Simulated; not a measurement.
# Al3GaN4: rattled cells, part 2 of 2

Aim: for Al3GaN4, see what random moves of the atoms cost.

DFT PBEsol, scalar-relativistic, plane waves, PAW. The steps go on from the part before.

### Step 8. rms move = 0.109 Å

input.yaml

```yaml
crystal:
  lattice:
    - [4.3774540649, 0.1326854306, -0.0872827636]
    - [0.1326854306, 4.3476806624, -0.050162855]
    - [-0.0872827636, -0.050162855, 4.3862353524]
  atoms:
    - { symbol: Al, position: [0.5149372655, 0.4882928946, 0.0048746568] }
    - { symbol: Al, position: [0.4819242994, -0.0074087026, 0.5122903113] }
    - { symbol: Al, position: [-0.0045035323, 0.5114133627, 0.4915163167] }
    - { symbol: Ga, position: [-0.0148156903, 0.0244628242, -0.006353114] }
    - { symbol: "N", position: [0.768994421, 0.7386568434, 0.2599818129] }
    - { symbol: "N", position: [0.733915776, 0.2597492135, 0.7446991021] }
    - { symbol: "N", position: [0.2636430945, 0.7646674191, 0.7271877164] }
    - { symbol: "N", position: [0.2559043662, 0.220166145, 0.2658031978] }
basis:
  ecutwfc: 420
kpoints:
  mp_grid: { grid: [6, 6, 6] }
hamiltonian:
  xc: pbesol
scf:
  occupations: { method: gaussian, width: 0.05 }
output:
  forces: true
  stress: true
  eigenvalues: true
```

The run is started by

```console
> dft run input.yaml --threads 2 --pin off --max-ram 5120MiB --backend cpu --events-out ev --progress --plain --runs-dir out
```

Output, cut to the lines that bear on the results:

```text
Warning: RAYON_NUM_THREADS=2 ignored (pool sized by the plan → 2); use --threads N
[...]
Pseudopotentials: kind: paw
Pseudopotential: Al, paw, valence charge 3, recommended cutoff 420 eV (normal), Al.paw
Pseudopotential: Ga, paw, valence charge 13, recommended cutoff 420 eV (normal), Ga.paw
Pseudopotential: N, paw, valence charge 5, recommended cutoff 420 eV (normal), N.paw
Functional definition: PBEsol
[...]
Crystal: 8 atoms, lattice volume = 83.358 Å³
Basis set: ecut = 420 eV, 1641 PW (Γ), exchange–correlation on 60×60×60 points (8 copies of the dense FFT grid, shifted against one another)
Bands: 29, of which v1, the nominal top of the filled ones, is band 21 counted from 1 (20 counted from 0)
Symmetry: 1 space group operations
Space group: P1 (ITA 1), of the structure as read, at distance tolerance 4.4e-5 Å
k-points: 112 of 216 (time reversal used)
[...]
SCF converged after 7 iterations
Free energy (F): -6838.934942 eV
[...]
E sigma→0 (E₀):  -6838.934942 eV
Fermi energy:    9.458320 eV
[...]
--- Forces (eV/Å), atoms counted from 1 ---
  atom   1  Al    -2.00611940     1.68465932     0.94026808
  atom   2  Al     3.15004137    -0.32414745    -0.51380981
  atom   3  Al     2.43731389    -2.31213821     2.38434595
  atom   4  Ga     1.35029853    -2.52553218     0.80481019
  atom   5  N     -3.04979227     2.05857678    -2.40494872
  atom   6  N      0.44954135     0.33996677    -1.90577381
  atom   7  N     -1.55649355    -2.55808454     2.58579814
  atom   8  N     -0.77481053     3.63674521    -1.89072483
[...]
--- Stress (GPa, compression-positive) ---
       11.815236     -15.085913      12.587087
      -15.085944      11.970277      -3.932214
       12.587097      -3.932186      12.409706
  P = ⅓ Tr σ = 12.0651 GPa (120.651 kbar)
--- Band table (eV; the first three rows and the last of 112) ---
[... band rows left out ...]
[...]
```

It took 13 s on 2 threads of Arm Neoverse V1, shared host; peak memory 0.47 GiB.

### Step 9. Point rms move = 0.404 Å

input.yaml

```yaml
crystal:
  lattice:
    - [4.3761455159, 0.0653229982, -0.1012046452]
    - [0.0653229982, 4.7953508053, -0.1484059247]
    - [-0.1012046452, -0.1484059247, 4.4218933654]
  atoms:
    - { symbol: Al, position: [0.6076082031, 0.4708617337, 0.0320280636] }
    - { symbol: Al, position: [0.3871285873, 0.027147836, 0.4851743007] }
    - { symbol: Al, position: [0.0231796555, 0.4754054267, 0.4674599563] }
    - { symbol: Ga, position: [-0.0768454176, 0.0288544138, -0.0742987897] }
    - { symbol: "N", position: [0.7859990515, 0.7578277273, 0.3485121391] }
    - { symbol: "N", position: [0.7664439838, 0.235309418, 0.7979810623] }
    - { symbol: "N", position: [0.1977692005, 0.7568217156, 0.7579859453] }
    - { symbol: "N", position: [0.3087167358, 0.2477717289, 0.1851573224] }
basis:
  ecutwfc: 420
kpoints:
  mp_grid: { grid: [6, 6, 6] }
hamiltonian:
  xc: pbesol
scf:
  occupations: { method: gaussian, width: 0.05 }
output:
  forces: true
  stress: true
  eigenvalues: true
```

The run is started by

```console
> dft run input.yaml --threads 2 --pin off --max-ram 5120MiB --backend cpu --events-out ev --progress --plain --runs-dir out
```

Output, cut to the lines that bear on the results:

```text
[...]
SCF converged after 8 iterations
Free energy (F): -6826.557096 eV
[...]
E sigma→0 (E₀):  -6826.556824 eV
Entropy (-TS):   -0.000544 eV (-0.068 meV/atom)
Fermi energy:    8.262505 eV
[...]
--- Forces (eV/Å), atoms counted from 1 ---
  atom   1  Al    -5.10459659     6.26984160     2.58878668
  atom   2  Al     3.15710061    -4.47266352     1.37537883
  atom   3  Al     1.59163479     1.76455065     2.05303136
  atom   4  Ga    20.93082550   -31.55694116    17.44573027
  atom   5  N     -3.25202203     0.25720434    -3.78476772
  atom   6  N    -17.86433847    27.01372188   -21.28469157
  atom   7  N      2.79853334    -0.56822558    -0.39945797
  atom   8  N     -2.25713587     1.29250563     2.00602611
[...]
--- Stress (GPa, compression-positive) ---
       21.864902     -45.733375      26.953970
      -45.733344      45.356977     -23.957095
       26.954030     -23.957068      16.810108
  P = ⅓ Tr σ = 28.0107 GPa (280.107 kbar)
--- Band table (eV; the first three rows and the last of 112) ---
  k-point 0: bands = ["-11.5288", "-7.9338", "-7.6179", "-7.4538", "-7.0503", "-6.8914", "-5.5705", "-5.0454", "-4.3495", "0.9436", "1.8765", "1.9517", "3.8162", "4.2833", "4.7721", "5.0473", "5.3743", "5.4802", "6.3692", "6.7797", "8.0198", "8.1748", "9.0584", "9.9302", "11.0596", [...]
[...]
```

It took 16 s on 2 threads of Arm Neoverse V1, shared host; peak memory 0.49 GiB.

### Step 10. Point rms move = 0.222 Å

input.yaml

```yaml
crystal:
  lattice:
    - [4.4716461625, -0.0144001821, 0.0027182454]
    - [-0.0144001821, 4.3937167331, 0.0051626311]
    - [0.0027182454, 0.0051626311, 4.4058787231]
  atoms:
    - { symbol: Al, position: [0.4945387474, 0.4238388205, -0.0137313373] }
    - { symbol: Al, position: [0.4808195633, 0.0154621807, 0.4825989678] }
    - { symbol: Al, position: [-0.0089054, 0.4961520453, 0.5124794443] }
    - { symbol: Ga, position: [-0.0029505592, 0.0320054224, 0.0343682706] }
    - { symbol: "N", position: [0.8056401168, 0.7558394976, 0.2781041692] }
    - { symbol: "N", position: [0.7392981971, 0.2367350482, 0.730990313] }
    - { symbol: "N", position: [0.2311670831, 0.7364337902, 0.7687107307] }
    - { symbol: "N", position: [0.2603922515, 0.303533195, 0.2064794417] }
basis:
  ecutwfc: 420
kpoints:
  mp_grid: { grid: [6, 6, 6] }
hamiltonian:
  xc: pbesol
scf:
  occupations: { method: gaussian, width: 0.05 }
output:
  forces: true
  stress: true
  eigenvalues: true
```

The run is started by

```console
> dft run input.yaml --threads 2 --pin off --max-ram 5120MiB --backend cpu --events-out ev --progress --plain --runs-dir out
```

Output, cut to the lines that bear on the results:

```text
[...]
SCF converged after 7 iterations
Free energy (F): -6836.129123 eV
[...]
E sigma→0 (E₀):  -6836.129123 eV
Fermi energy:    8.799237 eV
[...]
--- Forces (eV/Å), atoms counted from 1 ---
  atom   1  Al     6.72156359     8.95026014    -6.66429699
  atom   2  Al     0.56174601    -2.91910737     0.53643381
  atom   3  Al     1.39505756     0.87241983     0.59765566
  atom   4  Ga    -0.09355273    -2.76891649    -2.74347001
  atom   5  N     -4.57536250     0.56654158    -0.76497284
  atom   6  N      0.59556764    -0.15064232    -0.16900631
  atom   7  N      1.94759518     0.77379428    -1.00903623
  atom   8  N     -6.55264126    -5.32427820    10.21662096
[...]
--- Stress (GPa, compression-positive) ---
       15.854849      10.540823     -11.662223
       10.540791       2.709574      -7.295021
      -11.662126      -7.294958      17.651481
  P = ⅓ Tr σ = 12.0720 GPa (120.720 kbar)
--- Band table (eV; the first three rows and the last of 112) ---
  k-point 0: bands = ["-8.2091", "-6.7055", "-6.2269", "-5.8081", "-5.4817", "-5.4308", "-4.7163", "-4.2302", "-3.7088", "1.4596", "2.2056", "2.4508", "4.6309", "4.9118", "5.0081", "5.5035", "5.6034", "6.0093", "7.3348", "7.7621", "7.9937", "9.4972", "9.8163", "11.2091", "12.1200", [...]
[...]
```

It took 13 s on 2 threads of Arm Neoverse V1, shared host; peak memory 0.47 GiB.

### Step 11. All points together

Collected from the runs (energy zero: the undisturbed cell):

| rms move (Å) | ΔE (meV/atom) | largest force (eV/Å) | shortest distance (Å) | pressure (GPa) | gap on the mesh (eV) |
| --- | --- | --- | --- | --- | --- |
| 0.000 | 0.0 | 0.10 | 1.89 | 0.8 | 3.33 |
| 0.046 | 29.3 | 1.56 | 1.81 | 1.2 | 2.88 |
| 0.080 | 68.2 | 2.68 | 1.81 | 4.0 | 2.30 |
| 0.081 | 80.1 | 3.16 | 1.76 | 2.1 | 2.19 |
| 0.109 | 204.5 | 4.40 | 1.69 | 12.1 | 2.80 |
| 0.123 | 164.3 | 4.81 | 1.73 | 0.9 | 2.10 |
| 0.222 | 555.2 | 13.25 | 1.52 | 12.1 | 1.40 |
| 0.404 | 1751.7 | 41.69 | 1.33 | 28.0 | 0.00 |

Where the gap reads zero, the mesh chosen for the insulator is on the coarse side.

### Step 12. Results

What follows sums up all 2 parts.

```
      quantity                                      value
costliest cell  1751.7 meV/atom at an rms move of 0.404 Å
```

**Reading.** The cost runs from 29.3 to 1751.7 meV/atom. Energy over the square of the rms move lies between 10.5 and 17.1 eV/Å² per atom; a harmonic solid under isotropic random moves would keep it roughly constant, while strain and close contacts change it. The gap on the mesh, 3.33 eV at the start, reads zero at rms move = 0.404. Spin polarisation is off in the runs that give these values; a magnetic solution could lie lower. Where forces pass 15 eV/Å atoms stand far too close, the PAW spheres overlap strongly and those numbers are rough.
